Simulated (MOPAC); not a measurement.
# C9H7N (isoquinoline): PM7

What is the adiabatic ionisation energy of C9H7N (isoquinoline) at PM7? 

Program for the calculation: MOPAC 23.2.5.

2 further runs of the same task are left out: 1 that didn't finish, 1 set aside as unsound or not needed.

**The experiment to reproduce.**

CRC Handbook of Chemistry and Physics quotes, for the gas at 298.15 K: heat of formation 48.9 kcal/mol.

The results are compared with them further down.

## Step 1: The molecule

C9H7N: 17 atoms, total charge 0, spin state singlet. As SMILES, `c1ccc2cnccc2c1`. All atoms were displaced at random from a relaxed shape. The run starts from this shape.

Some bond lengths: C1–C2 1.404 Å, C2–C3 1.353 Å, C3–C4 1.412 Å, C4–C5 1.412 Å, C5–N6 1.319 Å, N6–C7 1.335 Å, C7–C8 1.365 Å, C4–C9 1.428 Å, C8–C9 1.407 Å, C1–C10 1.357 Å, C9–C10 1.423 Å, C1–H11 1.080 Å, C2–H12 1.078 Å, C3–H13 1.077 Å, C5–H14 1.058 Å, C7–H15 1.091 Å. Some angles: C1–C2–C3 120.9°, C2–C1–C10 120.1°, C2–C3–C4 121.0°, C3–C4–C5 123.5°, C3–C4–C9 118.7°, C5–C4–C9 117.8°, C4–C5–N6 123.0°, C5–N6–C7 118.0°, N6–C7–C8 125.4°, C7–C8–C9 117.9°.

## Step 2: A structure relaxation at PM7

The input, job.mop:

```
PRECISE DISP GNORM=0.02 CYCLES=300 MULLIK EF PM7 AUX(PRECISION=9) THREADS=1
job C9H7N

C      1.193409    -1.710190     0.996708
C      1.922070    -1.325742    -0.140726
C      1.473718    -0.340181    -0.952261
C      0.269885     0.342377    -0.670483
C     -0.250221     1.372487    -1.483648
N     -1.377236     2.002085    -1.211914
C     -2.059217     1.628131    -0.127082
C     -1.689195     0.637348     0.736061
C     -0.482763    -0.040356     0.480720
C      0.026118    -1.087544     1.299143
H      1.560804    -2.489428     1.648020
H      2.847474    -1.838774    -0.347085
H      2.038757    -0.049769    -1.821540
H      0.281832     1.687360    -2.342279
H     -2.981616     2.181809     0.051325
H     -2.295569     0.385111     1.592168
H     -0.571875    -1.361441     2.176090
```

On the command line:

```sh
mopac job.mop
```

job.out:

```text
MOPAC v23.2.5
PM7 CALCULATION RESULTS
[...]
 *  GNORM      - EXIT WHEN GRADIENT NORM DROPS BELOW 0.020
[...]
           Empirical Formula: C9 H7 N  =    17 atoms
      MOLECULAR POINT GROUP   :   Cs
[...]
 CYCLE:     1 TIME:   0.012 TIME LEFT:  2.00D  GRAD.:    87.930 HEAT:  51.85990
[...]
 CYCLE:    45 TIME:   0.008 TIME LEFT:  2.00D  GRAD.:     0.017 HEAT:  48.59143
[...]
     SCF FIELD WAS ACHIEVED
[...]
                              SUM =         48.59143 KCAL/MOL = FINAL HEAT OF FORMATION
          TOTAL ENERGY            =      -1385.59415 EV
          ELECTRONIC ENERGY       =      -6860.78659 EV
          CORE-CORE REPULSION     =       5475.19244 EV
          COSMO AREA              =        162.63 SQUARE ANGSTROMS
          COSMO VOLUME            =        161.19 CUBIC ANGSTROMS
          GRADIENT NORM           =          0.01655          =       0.00402 PER ATOM
          IONIZATION POTENTIAL    =          9.322513 EV
          HOMO LUMO ENERGIES (EV) =         -9.323 -0.893
          NO. OF FILLED LEVELS    =         24
          MOLECULAR WEIGHT        =        129.1610         POINT GROUP:  Cs
[...]
                             CARTESIAN COORDINATES
   1    C        1.191683359    -1.715506799     1.006454531
   2    C        1.938062545    -1.338712583    -0.139166052
   3    C        1.487948509    -0.336479456    -0.960395100
   4    C        0.270771973     0.328539649    -0.665399020
   5    C       -0.246840827     1.380978930    -1.486561203
   6    N       -1.378202540     2.008347706    -1.223315404
   7    C       -2.097427206     1.641012627    -0.113589610
   8    C       -1.690671508     0.642675657     0.742154979
   9    C       -0.474991590    -0.043573913     0.474220951
  10    C        0.012045476    -1.085460534     1.309990865
  11    H        1.574119827    -2.515410808     1.640506613
  12    H        2.870843872    -1.858565378    -0.352394193
  13    H        2.051751323    -0.037727253    -1.843353856
[...]
              NET ATOMIC CHARGES AND DIPOLE CONTRIBUTIONS
  ATOM NO.   TYPE          CHARGE      No. of ELECS.   s-Pop       p-Pop
    1          C          -0.115113        4.1151     1.08698     3.02813
    2          C          -0.157626        4.1576     1.08349     3.07414
    3          C          -0.123744        4.1237     1.08473     3.03901
    4          C          -0.108701        4.1087     1.06819     3.04052
    5          C           0.063636        3.9364     1.10190     2.83446
    6          N          -0.367627        5.3676     1.74043     3.62720
    7          C           0.038515        3.9615     1.09552     2.86596
    8          C          -0.244763        4.2448     1.08764     3.15713
    9          C           0.046175        3.9538     1.06484     2.88898
   10          C          -0.174150        4.1742     1.08445     3.08970
   11          H           0.154908        0.8451     0.84509
   12          H           0.157214        0.8428     0.84279
[...]
 DIPOLE           X         Y         Z       TOTAL
 POINT-CHG.     1.028    -1.491     0.894     2.019
 HYBRID         0.237    -0.524     0.428     0.717
 SUM            1.265    -2.015     1.322     2.722
[...]
 * JOB ENDED NORMALLY *
[...]
```

Run time: 0.4 s. Hardware: 1 thread of AMD EPYC 7R43 (Zen 3), shared host.

Step by step:

| step | energy from the first frame kept (eV) | largest force (eV/Å) |
| --- | --- | --- |
| 0 | 0.0000 | 1.9154 |
| 2 | -0.0945 | 1.4627 |
| 4 | -0.1274 | 0.5452 |
| 6 | -0.1379 | 0.2685 |
| 8 | -0.1406 | 0.1116 |
| 10 | -0.1412 | 0.0574 |
| 12 | -0.1415 | 0.0560 |
| 14 | -0.1415 | 0.0887 |
| 16 | -0.1415 | 0.0621 |
| 18 | -0.1416 | 0.0489 |
| 20 | -0.1416 | 0.0356 |
| 22 | -0.1417 | 0.0071 |
| 24 | -0.1417 | 0.0051 |
| 26 | -0.1417 | 0.0114 |
| 28 | -0.1417 | 0.0083 |
| 30 | -0.1417 | 0.0063 |
| 32 | -0.1417 | 0.0032 |
| 34 | -0.1417 | 0.0027 |
| 36 | -0.1417 | 0.0013 |
| 38 | -0.1417 | 0.0011 |
| 40 | -0.1417 | 0.0008 |
| 42 | -0.1417 | 0.0006 |
| 44 | -0.1417 | 0.0003 |

After the run. Some bond lengths: C1–C2 1.418 Å, C2–C3 1.372 Å, C3–C4 1.418 Å, C4–C5 1.432 Å, C5–N6 1.320 Å, N6–C7 1.372 Å, C7–C8 1.376 Å, C4–C9 1.412 Å, C8–C9 1.421 Å, C1–C10 1.371 Å, C9–C10 1.422 Å, C1–H11 1.090 Å, C2–H12 1.089 Å, C3–H13 1.089 Å, C5–H14 1.097 Å, C7–H15 1.096 Å. Some angles: C1–C2–C3 120.3°, C2–C1–C10 120.6°, C2–C3–C4 120.0°, C3–C4–C5 122.4°, C3–C4–C9 119.8°, C5–C4–C9 117.8°, C4–C5–N6 123.0°, C5–N6–C7 118.9°, N6–C7–C8 122.8°, C7–C8–C9 119.1°.

## Step 3: The doublet cation: a structure relaxation at PM7

The input, c9h7n.mop:

```
PM7 DISP DOUBLET GNORM=0.05 UHF CHARGE=1 CYCLES=300 AUX(PRECISION=6) T=10M THREADS=1
C9H7N, PM7

C 1.191683 1 -1.715507 1 1.006455 1
C 1.938063 1 -1.338713 1 -0.139166 1
C 1.487949 1 -0.336479 1 -0.960395 1
C 0.270772 1 0.328540 1 -0.665399 1
C -0.246841 1 1.380979 1 -1.486561 1
N -1.378203 1 2.008348 1 -1.223315 1
C -2.097427 1 1.641013 1 -0.113590 1
C -1.690672 1 0.642676 1 0.742155 1
C -0.474992 1 -0.043574 1 0.474221 1
C 0.012045 1 -1.085461 1 1.309991 1
H 1.574120 1 -2.515411 1 1.640507 1
H 2.870844 1 -1.858565 1 -0.352394 1
H 2.051751 1 -0.037727 1 -1.843354 1
H 0.300562 1 1.701703 1 -2.382017 1
H -3.022543 1 2.208939 1 0.034092 1
H -2.278544 1 0.370908 1 1.614094 1
H -0.567132 1 -1.368464 1 2.187203 1
```

On the command line:

```sh
mopac c9h7n.mop
```

c9h7n.out, cut to the lines that bear on the results:

```text
MOPAC v23.2.5
PM7 CALCULATION RESULTS
[...]
 *  GNORM      - EXIT WHEN GRADIENT NORM DROPS BELOW 0.050
[...]
           Empirical Formula: C9 H7 N  =    17 atoms
      MOLECULAR POINT GROUP   :   Cs
[...]
 CYCLE:     1 TIME:   0.020 TIME LEFT: 10.00M  GRAD.:   146.574 HEAT:  254.7938
[...]
 CYCLE:    29 TIME:   0.004 TIME LEFT: 10.00M  GRAD.:     0.042 HEAT:  250.0921
[...]
     SCF FIELD WAS ACHIEVED
[...]
                              SUM =        250.09206 KCAL/MOL = FINAL HEAT OF FORMATION
          TOTAL ENERGY            =      -1376.85621 EV
          ELECTRONIC ENERGY       =      -6832.47603 EV
          CORE-CORE REPULSION     =       5455.61982 EV
          COSMO AREA              =        162.33 SQUARE ANGSTROMS
          COSMO VOLUME            =        160.76 CUBIC ANGSTROMS
          GRADIENT NORM           =          0.04199          =       0.01018 PER ATOM
          IONIZATION POTENTIAL    =         14.273056 EV
          ALPHA SOMO LUMO (EV)    =        -14.273 -6.406
          BETA  SOMO LUMO (EV)    =        -15.095 -8.128
          NO. OF ALPHA ELECTRONS  =         24
          NO. OF BETA  ELECTRONS  =         23
          MOLECULAR WEIGHT        =        129.1610         POINT GROUP:  Cs
[...]
                             CARTESIAN COORDINATES
[...]
              NET ATOMIC CHARGES AND DIPOLE CONTRIBUTIONS
  ATOM NO.   TYPE          CHARGE      No. of ELECS.   s-Pop       p-Pop
    1          C          -0.125143        4.1251     1.09873     3.02642
    2          C          -0.059509        4.0595     1.11020     2.94931
    3          C           0.027465        3.9725     1.11755     2.85499
    4          C          -0.187022        4.1870     1.06594     3.12108
    5          C           0.221016        3.7790     1.13704     2.64194
    6          N          -0.349000        5.3490     1.73960     3.60940
    7          C           0.181488        3.8185     1.13537     2.68314
    8          C          -0.126368        4.1264     1.11943     3.00694
    9          C          -0.026116        4.0261     1.06345     2.96267
   10          C           0.006599        3.9934     1.11982     2.87358
   11          H           0.206673        0.7933     0.79333
   12          H           0.203685        0.7963     0.79632
[...]
                    (S**2)  =    0.831846
[...]
 * JOB ENDED NORMALLY *
[...]
```

Run time: 0.34 s. Hardware: 1 thread of AMD EPYC 7R43 (Zen 3), shared host.

The path in brief:

| step | energy from the first frame kept (eV) | largest force (eV/Å) |
| --- | --- | --- |
| 0 | 0.0000 | 2.8718 |
| 2 | -0.1713 | 1.0017 |
| 4 | -0.1942 | 0.5462 |
| 6 | -0.2020 | 0.1721 |
| 8 | -0.2028 | 0.1509 |
| 10 | -0.2033 | 0.0837 |
| 12 | -0.2034 | 0.1178 |
| 14 | -0.2038 | 0.0451 |
| 16 | -0.2039 | 0.0329 |
| 18 | -0.2039 | 0.0128 |
| 20 | -0.2039 | 0.0190 |
| 22 | -0.2039 | 0.0028 |
| 24 | -0.2039 | 0.0036 |
| 26 | -0.2039 | 0.0013 |
| 28 | -0.2039 | 0.0006 |

After the run. Some bond lengths: C1–C2 1.388 Å, C2–C3 1.415 Å, C3–C4 1.394 Å, C4–C5 1.432 Å, C5–N6 1.342 Å, N6–C7 1.340 Å, C7–C8 1.429 Å, C4–C9 1.436 Å, C8–C9 1.391 Å, C1–C10 1.398 Å, C9–C10 1.428 Å, C1–H11 1.101 Å, C2–H12 1.101 Å, C3–H13 1.100 Å, C5–H14 1.107 Å, C7–H15 1.110 Å. Some angles: C1–C2–C3 120.5°, C2–C1–C10 120.6°, C2–C3–C4 120.1°, C3–C4–C5 122.4°, C3–C4–C9 120.0°, C5–C4–C9 117.6°, C4–C5–N6 122.3°, C5–N6–C7 120.0°, N6–C7–C8 122.4°, C7–C8–C9 118.7°.

## Step 4: What came out

At PM7:

```
                                                               quantity           value
                                    run 1, PM7: total energy at the end    -50.91965 Eh
                                              run 1, PM7: dipole moment          2.72 D
                                                run 1, PM7: HOMO energy        -9.32 eV
                                                run 1, PM7: LUMO energy        -0.89 eV
                                              run 1, PM7: HOMO–LUMO gap         8.43 eV
                                          run 1, PM7: dispersion energy    -9.24 kJ/mol
                                          run 1, PM7: heat of formation   48.6 kcal/mol
                                doublet cation: total energy at the end    -50.59853 Eh
                             doublet cation: HOMO energy (over α and β)       -14.27 eV
                             doublet cation: LUMO energy (over α and β)        -8.13 eV
                                      doublet cation: dispersion energy    -9.25 kJ/mol
                                      doublet cation: heat of formation  250.1 kcal/mol
                                                   doublet cation: ⟨S²⟩           0.832
adiabatic ionisation energy (to the doublet cation, no zero-point term)        8.738 eV
```

The adiabatic ionisation energy (to the doublet cation, no zero-point term) is 8.74 eV (202 kcal/mol). The optimisation (run 1, PM7) took 44 steps and changed the energy by -0.142 eV. The measured heat of formation at 298 K is 48.9 kcal/mol (CRC Handbook of Chemistry and Physics); the method is off by -0.3 kcal/mol. The optimisation (doublet cation) took 28 steps and changed the energy by -0.204 eV.
